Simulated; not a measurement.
**ScGa3 (Pm-3m): from the first guess to the electronic structure**

What volume does ScGa3 (Pm-3m) take, and is it a metal or an insulator at this level? The pressure is brought towards zero step by step, and the electronic structure follows.

Computed with an electronic-structure code (DFT r²SCAN, scalar-relativistic, plane waves, PAW (the target; the first runs use scalar-relativistic PBE), unless a step's input says otherwise).

**Measured values to compare with.**

“Type-I superconductivity in ScGa3 and LuGa3 single crystals”, 2012, arxiv:1205.6836 reports, for a powder of ScGa3: lattice constant a 4.0919 Å.

The results are compared with them further down.

**1. The system as given**

It takes space group Pm-3m (No. 221, cubic). The conventional cell has a = 4.095 Å, b = 4.095 Å, c = 4.095 Å, α = 90.00°, β = 90.00°, γ = 90.00°. Around Sc (site symmetry m-3m) lie 12 Ga at 2.90 Å. Ga (site symmetry 4/mmm) is surrounded by 4 Sc at 2.90 Å and 8 Ga at 2.90 Å.

As a file:

```cif
data_structure
_symmetry_space_group_name_H-M 'P 1'
_symmetry_Int_Tables_number 1
_cell_length_a 4.0950
_cell_length_b 4.0950
_cell_length_c 4.0950
_cell_angle_alpha 90.000
_cell_angle_beta 90.000
_cell_angle_gamma 90.000
_cell_volume 68.67
loop_
_atom_site_label
_atom_site_type_symbol
_atom_site_fract_x
_atom_site_fract_y
_atom_site_fract_z
_atom_site_occupancy
Sc1 Sc 0.00000 0.00000 0.00000 1
Ga1 Ga 0.00000 0.50000 0.50000 1
Ga2 Ga 0.50000 0.00000 0.50000 1
Ga3 Ga 0.50000 0.50000 0.00000 1
```

**2. The first run (PBE, 6×6×6 mesh)**

Contents of input.yaml:

```yaml
crystal:
  lattice:
    - [4.095, 0.0, 0.0]
    - [0.0, 4.095, 0.0]
    - [0.0, 0.0, 4.095]
  atoms:
    - { symbol: Sc, position: [0.0, 0.0, 0.0] }
    - { symbol: Ga, position: [0.0, 0.5, 0.5] }
    - { symbol: Ga, position: [0.5, 0.0, 0.5] }
    - { symbol: Ga, position: [0.5, 0.5, 0.0] }
basis:
  ecutwfc: 420
  ecutrho_ratio: 4
kpoints:
  mp_grid: { grid: [6, 6, 6] }
hamiltonian:
  xc: pbe
scf:
  occupations: { method: gaussian, width: 0.05 }
output:
  forces: true
  stress: true
  eigenvalues: true
```

On the command line:

```bash
$ dft run input.yaml --threads 2 --pin off --max-ram 5120MiB --backend cpu --events-out ev --progress --plain --runs-dir out
```

Output, cut to the lines that bear on the results:

```text
Warning: RAYON_NUM_THREADS=2 ignored (pool sized by the plan → 2); use --threads N
[...]
Pseudopotentials: kind: paw
Pseudopotential: Sc, paw, valence charge 11, recommended cutoff 420 eV (normal), Sc.paw
Pseudopotential: Ga, paw, valence charge 13, recommended cutoff 420 eV (normal), Ga.paw
Functional definition: PBE
[...]
Crystal: 4 atoms, lattice volume = 68.669 Å³
Basis set: ecut = 420 eV, 1357 PW (Γ), exchange–correlation on 60×60×60 points (8 copies of the dense FFT grid, shifted against one another)
Bands: 30, of which v1, the nominal top of the filled ones, is band 25 counted from 1 (24 counted from 0)
Symmetry: 48 space group operations
Space group: Pm-3m (ITA 221), of the structure as read, at distance tolerance 4.1e-5 Å
k-points: 20 of 216
[...]
SCF iter   1: F=—  HF=-13486.885122 eV  |F-HF|=—  |Δ(HF+E_count)|=         —  Δρ=2.96e-3  dr2=1.80e-2  ethr=1.77e-3  ⟨swp⟩=5.8  Hψ=2329  notcnv=0
[...]
SCF iter   7: F=-13486.880216 eV  HF=-13486.880216 eV  |F-HF|=7.39e-10  |Δ(HF+E_count)|=   1.11e-7  Δρ=3.18e-6  dr2=6.52e-9  ethr=2.00e-10  ⟨swp⟩=6.8  Hψ=2411  notcnv=0
[...]
SCF converged after 7 iterations
Free energy (F): -13486.880216 eV
[...]
E sigma→0 (E₀):  -13486.879592 eV
Entropy (-TS):   -0.001248 eV (-0.312 meV/atom)
Fermi energy:    11.873996 eV
[...]
--- Forces (eV/Å), atoms counted from 1 ---
  atom   1  Sc    -0.00000000    -0.00000000     0.00000000
  atom   2  Ga     0.00000000     0.00000000     0.00000000
  atom   3  Ga     0.00000000    -0.00000000     0.00000000
  atom   4  Ga     0.00000000    -0.00000000     0.00000000
[...]
--- Stress (GPa, compression-positive) ---
        1.543979      -0.000000      -0.000000
        0.000000       1.543979       0.000000
       -0.000000       0.000000       1.543979
  P = ⅓ Tr σ = 1.5440 GPa (15.440 kbar)
--- Band table (eV; the first three rows and the last of 20) ---
[...]
```

It took 1.4 s on 2 threads of Arm Neoverse V1, shared host; peak memory 0.35 GiB.

In short: volume 17.167 Å³/atom, pressure 1.54 GPa, metallic.

**3. Volume 17.344 Å³/atom (PBE, 6×6×6 mesh)**

input.yaml, as its differences from that of step 2:

```diff
@@ -2,5 +2,5 @@
   lattice:
-    - [4.095, 0.0, 0.0]
-    - [0.0, 4.095, 0.0]
-    - [0.0, 0.0, 4.095]
+    - [4.1090022762, 0.0, 0.0]
+    - [0.0, 4.1090022762, 0.0]
+    - [0.0, 0.0, 4.1090022762]
   atoms:
```

On the command line:

```bash
$ dft run input.yaml --threads 2 --pin off --max-ram 5120MiB --backend cpu --events-out ev --progress --plain --runs-dir out
```

Output, cut to the lines that bear on the results:

```text
Warning: RAYON_NUM_THREADS=2 ignored (pool sized by the plan → 2); use --threads N
[...]
[... 4 set-up lines as earlier in the session ...]
[...]
Crystal: 4 atoms, lattice volume = 69.376 Å³
Basis set: ecut = 420 eV, 1357 PW (Γ), exchange–correlation on 60×60×60 points (8 copies of the dense FFT grid, shifted against one another)
Bands: 30, of which v1, the nominal top of the filled ones, is band 25 counted from 1 (24 counted from 0)
[... 2 set-up lines as earlier in the session ...]
k-points: 20 of 216
[...]
SCF iter   1: F=—  HF=-13486.890014 eV  |F-HF|=—  |Δ(HF+E_count)|=         —  Δρ=2.89e-3  dr2=1.75e-2  ethr=1.77e-3  ⟨swp⟩=5.8  Hψ=2410  notcnv=0
[...]
SCF iter   7: F=-13486.885197 eV  HF=-13486.885197 eV  |F-HF|=6.48e-10  |Δ(HF+E_count)|=   1.10e-7  Δρ=3.14e-6  dr2=6.50e-9  ethr=2.00e-10  ⟨swp⟩=6.8  Hψ=2458  notcnv=0
[...]
SCF converged after 7 iterations
Free energy (F): -13486.885197 eV
[...]
E sigma→0 (E₀):  -13486.884573 eV
Entropy (-TS):   -0.001248 eV (-0.312 meV/atom)
Fermi energy:    11.730629 eV
[...]
--- Forces (eV/Å), atoms counted from 1 ---
  atom   1  Sc    -0.00000000     0.00000000     0.00000000
  atom   2  Ga     0.00000000    -0.00000000     0.00000000
  atom   3  Ga    -0.00000000    -0.00000000     0.00000000
  atom   4  Ga    -0.00000000    -0.00000000     0.00000000
[...]
--- Stress (GPa, compression-positive) ---
        0.710167      -0.000000      -0.000000
        0.000000       0.710167       0.000000
       -0.000000       0.000000       0.710167
  P = ⅓ Tr σ = 0.7102 GPa (7.102 kbar)
--- Band table (eV; the first three rows and the last of 20) ---
[...]
```

Run time: 1.4 s. Hardware: 2 threads of Arm Neoverse V1, shared host; peak memory 0.35 GiB.

Result: volume 17.344 Å³/atom, pressure 0.71 GPa, a metal on this mesh.

**4. Next volume: 17.503 Å³/atom (PBE, 6×6×6 mesh)**

input.yaml, as its differences from that of step 3:

```diff
@@ -2,5 +2,5 @@
   lattice:
-    - [4.1090022762, 0.0, 0.0]
-    - [0.0, 4.1090022762, 0.0]
-    - [0.0, 0.0, 4.1090022762]
+    - [4.1214993649, 0.0, 0.0]
+    - [0.0, 4.1214993649, 0.0]
+    - [0.0, 0.0, 4.1214993649]
   atoms:
```

On the command line:

```bash
$ dft run input.yaml --threads 2 --pin off --max-ram 5120MiB --backend cpu --events-out ev --progress --plain --runs-dir out
```

Output, cut to the lines that bear on the results:

```text
Warning: RAYON_NUM_THREADS=2 ignored (pool sized by the plan → 2); use --threads N
[...]
[... 4 set-up lines as earlier in the session ...]
[...]
Crystal: 4 atoms, lattice volume = 70.011 Å³
Basis set: ecut = 420 eV, 1357 PW (Γ), exchange–correlation on 60×60×60 points (8 copies of the dense FFT grid, shifted against one another)
Bands: 30, of which v1, the nominal top of the filled ones, is band 25 counted from 1 (24 counted from 0)
[... 2 set-up lines as earlier in the session ...]
k-points: 20 of 216
[...]
SCF iter   1: F=—  HF=-13486.891398 eV  |F-HF|=—  |Δ(HF+E_count)|=         —  Δρ=2.84e-3  dr2=1.71e-2  ethr=1.77e-3  ⟨swp⟩=5.9  Hψ=2418  notcnv=0
[...]
SCF iter   7: F=-13486.886615 eV  HF=-13486.886615 eV  |F-HF|=1.21e-9  |Δ(HF+E_count)|=   9.51e-8  Δρ=2.77e-6  dr2=4.70e-9  ethr=2.00e-10  ⟨swp⟩=6.5  Hψ=2287  notcnv=0
[...]
SCF converged after 7 iterations
Free energy (F): -13486.886615 eV
[...]
E sigma→0 (E₀):  -13486.885990 eV
Entropy (-TS):   -0.001248 eV (-0.312 meV/atom)
Fermi energy:    11.604148 eV
[...]
--- Forces (eV/Å), atoms counted from 1 ---
  atom   1  Sc    -0.00000000     0.00000000     0.00000000
  atom   2  Ga     0.00000000    -0.00000000    -0.00000000
  atom   3  Ga     0.00000000    -0.00000000     0.00000000
  atom   4  Ga     0.00000000     0.00000000     0.00000000
[...]
--- Stress (GPa, compression-positive) ---
       -0.000947      -0.000000       0.000000
        0.000000      -0.000947       0.000000
        0.000000       0.000000      -0.000947
  P = ⅓ Tr σ = -0.0009 GPa (-0.009 kbar)
--- Band table (eV; the first three rows and the last of 20) ---
[...]
```

Wall time 1.4 s (2 threads of Arm Neoverse V1, shared host); peak memory 0.35 GiB.

This gives: volume 17.503 Å³/atom, pressure 0.00 GPa, no gap.

**5. First run at r²SCAN**

input.yaml, as its differences from that of step 4:

```diff
@@ -11,8 +11,8 @@
 basis:
-  ecutwfc: 420
+  ecutwfc: 500
   ecutrho_ratio: 4
 kpoints:
-  mp_grid: { grid: [6, 6, 6] }
+  mp_grid: { grid: [10, 10, 10] }
 hamiltonian:
-  xc: pbe
+  xc: r2scan
 scf:
```

On the command line:

```bash
$ dft run input.yaml --threads 2 --pin off --max-ram 5120MiB --backend cpu --events-out ev --progress --plain --runs-dir out
```

Output, cut to the lines that bear on the results:

```text
Warning: RAYON_NUM_THREADS=2 ignored (pool sized by the plan → 2); use --threads N
[...]
[... 1 set-up line as earlier in the session ...]
Pseudopotential: Sc, paw, valence charge 11, recommended cutoff 500 eV (meta_gga), Sc.paw
Pseudopotential: Ga, paw, valence charge 13, recommended cutoff 500 eV (meta_gga), Ga.paw
Functional definition: r2SCAN
[...]
Crystal: 4 atoms, lattice volume = 70.011 Å³
Basis set: ecut = 500 eV, 1791 PW (Γ), exchange–correlation on 128×128×128 points (64 copies of the dense FFT grid, shifted against one another)
Bands: 30, of which v1, the nominal top of the filled ones, is band 25 counted from 1 (24 counted from 0)
[... 2 set-up lines as earlier in the session ...]
k-points: 56 of 1000
[...]
the search or the solves at the SCF's close seem to have found levels that the self-consistency loop had missed (the run counts 1). By its estimate they hold under 1e-12 electrons; where the run keeps them, the occupations were computed again with them
[...]
SCF converged after 8 iterations
Free energy (F): -13513.453900 eV
[...]
E sigma→0 (E₀):  -13513.453272 eV
Entropy (-TS):   -0.001256 eV (-0.314 meV/atom)
Fermi energy:    11.631980 eV
[...]
--- Forces (eV/Å), atoms counted from 1 ---
  atom   1  Sc    -0.00000000    -0.00000000     0.00000000
  atom   2  Ga     0.00000000     0.00000000     0.00000000
  atom   3  Ga     0.00000000    -0.00000000     0.00000000
  atom   4  Ga     0.00000000     0.00000000     0.00000000
[...]
--- Stress (GPa, compression-positive) ---
       -2.715430       0.000000       0.000000
        0.000000      -2.715430       0.000000
        0.000000       0.000000      -2.715430
  P = ⅓ Tr σ = -2.7154 GPa (-27.154 kbar)
--- Band table (eV; the first three rows and the last of 56) ---
[...]
```

Wall time 9.4 s (2 threads of Arm Neoverse V1, shared host); peak memory 0.56 GiB.

In short: volume 17.503 Å³/atom, pressure -2.72 GPa, metallic.

**6. Stepping to 17.186 Å³/atom**

input.yaml, as its differences from that of step 5:

```diff
@@ -2,5 +2,5 @@
   lattice:
-    - [4.1214993649, 0.0, 0.0]
-    - [0.0, 4.1214993649, 0.0]
-    - [0.0, 0.0, 4.1214993649]
+    - [4.0964774405, 0.0, 0.0]
+    - [0.0, 4.0964774405, 0.0]
+    - [0.0, 0.0, 4.0964774405]
   atoms:
```

On the command line:

```bash
$ dft run input.yaml --threads 2 --pin off --max-ram 5120MiB --backend cpu --events-out ev --progress --plain --runs-dir out
```

Output, cut to the lines that bear on the results:

```text
Warning: RAYON_NUM_THREADS=2 ignored (pool sized by the plan → 2); use --threads N
[...]
[... 4 set-up lines as earlier in the session ...]
[...]
Crystal: 4 atoms, lattice volume = 68.744 Å³
Basis set: ecut = 500 eV, 1743 PW (Γ), exchange–correlation on 120×120×120 points (64 copies of the dense FFT grid, shifted against one another)
Bands: 30, of which v1, the nominal top of the filled ones, is band 25 counted from 1 (24 counted from 0)
[... 2 set-up lines as earlier in the session ...]
k-points: 56 of 1000
[...]
the search or the solves at the SCF's close seem to have found levels that the self-consistency loop had missed (the run counts 1). By its estimate they hold under 1e-12 electrons; where the run keeps them, the occupations were computed again with them
[...]
SCF converged after 8 iterations
Free energy (F): -13513.469929 eV
[...]
E sigma→0 (E₀):  -13513.469398 eV
Entropy (-TS):   -0.001060 eV (-0.265 meV/atom)
Fermi energy:    11.906056 eV
[...]
--- Forces (eV/Å), atoms counted from 1 ---
  atom   1  Sc    -0.00000000    -0.00000000     0.00000000
  atom   2  Ga     0.00000000     0.00000000    -0.00000000
  atom   3  Ga     0.00000000    -0.00000000    -0.00000000
  atom   4  Ga    -0.00000000    -0.00000000     0.00000000
[...]
--- Stress (GPa, compression-positive) ---
       -1.312307       0.000000       0.000000
        0.000000      -1.312307       0.000000
        0.000000       0.000000      -1.312307
  P = ⅓ Tr σ = -1.3123 GPa (-13.123 kbar)
--- Band table (eV; the first three rows and the last of 56) ---
[...]
```

It took 9.1 s on 2 threads of Arm Neoverse V1, shared host; peak memory 0.53 GiB.

Result: volume 17.186 Å³/atom, pressure -1.31 GPa, no gap.

**7. Stepping to 16.916 Å³/atom**

input.yaml, as its differences from that of step 6:

```diff
@@ -2,5 +2,5 @@
   lattice:
-    - [4.0964774405, 0.0, 0.0]
-    - [0.0, 4.0964774405, 0.0]
-    - [0.0, 0.0, 4.0964774405]
+    - [4.0749244659, 0.0, 0.0]
+    - [0.0, 4.0749244659, 0.0]
+    - [0.0, 0.0, 4.0749244659]
   atoms:
```

On the command line:

```bash
$ dft run input.yaml --threads 2 --pin off --max-ram 5120MiB --backend cpu --events-out ev --progress --plain --runs-dir out
```

Output, cut to the lines that bear on the results:

```text
Warning: RAYON_NUM_THREADS=2 ignored (pool sized by the plan → 2); use --threads N
[...]
[... 4 set-up lines as earlier in the session ...]
[...]
Crystal: 4 atoms, lattice volume = 67.664 Å³
Basis set: ecut = 500 eV, 1743 PW (Γ), exchange–correlation on 120×120×120 points (64 copies of the dense FFT grid, shifted against one another)
Bands: 30, of which v1, the nominal top of the filled ones, is band 25 counted from 1 (24 counted from 0)
[... 2 set-up lines as earlier in the session ...]
k-points: 56 of 1000
[...]
the search or the solves at the SCF's close seem to have found levels that the self-consistency loop had missed (the run counts 1). By its estimate they hold under 1e-12 electrons; where the run keeps them, the occupations were computed again with them
[...]
SCF converged after 8 iterations
Free energy (F): -13513.474378 eV
[...]
E sigma→0 (E₀):  -13513.473796 eV
Entropy (-TS):   -0.001163 eV (-0.291 meV/atom)
Fermi energy:    12.146084 eV
[...]
--- Forces (eV/Å), atoms counted from 1 ---
  atom   1  Sc     0.00000000    -0.00000000    -0.00000000
  atom   2  Ga     0.00000000     0.00000000     0.00000000
  atom   3  Ga    -0.00000000    -0.00000000    -0.00000000
  atom   4  Ga     0.00000000     0.00000000    -0.00000000
[...]
--- Stress (GPa, compression-positive) ---
        0.003083       0.000000       0.000000
       -0.000000       0.003083       0.000000
        0.000000       0.000000       0.003083
  P = ⅓ Tr σ = 0.0031 GPa (0.031 kbar)
--- Band table (eV; the first three rows and the last of 56) ---
[...]
```

It took 9 s on 2 threads of Arm Neoverse V1, shared host; peak memory 0.53 GiB.

Read off: volume 16.916 Å³/atom, pressure 0.00 GPa, no gap.

**8. Pressure against volume so far**

```tsv
step	level	mesh	relaxed	volume (Å³/atom)	pressure (GPa)
2	PBE	6×6×6	nothing	17.167	1.54
3	PBE	6×6×6	nothing	17.344	0.71
4	PBE	6×6×6	nothing	17.503	0.00
5	r²SCAN	10×10×10	nothing	17.503	-2.72
6	r²SCAN	10×10×10	nothing	17.186	-1.31
7	r²SCAN	10×10×10	nothing	16.916	0.00
```

The cell before and after:

| cell as typed | before | after | change |
| --- | --- | --- | --- |
| a (Å) | 4.095 | 4.075 | -0.5 % |
| b (Å) | 4.095 | 4.075 | -0.5 % |
| c (Å) | 4.095 | 4.075 | -0.5 % |
| volume (Å³/atom) | 17.167 | 16.916 | -1.5 % |
| shortest distance (Å) | 2.896 | 2.881 | -0.5 % |
| space group | Pm-3m | Pm-3m | same |

(Part 1 of 2 ends here.)
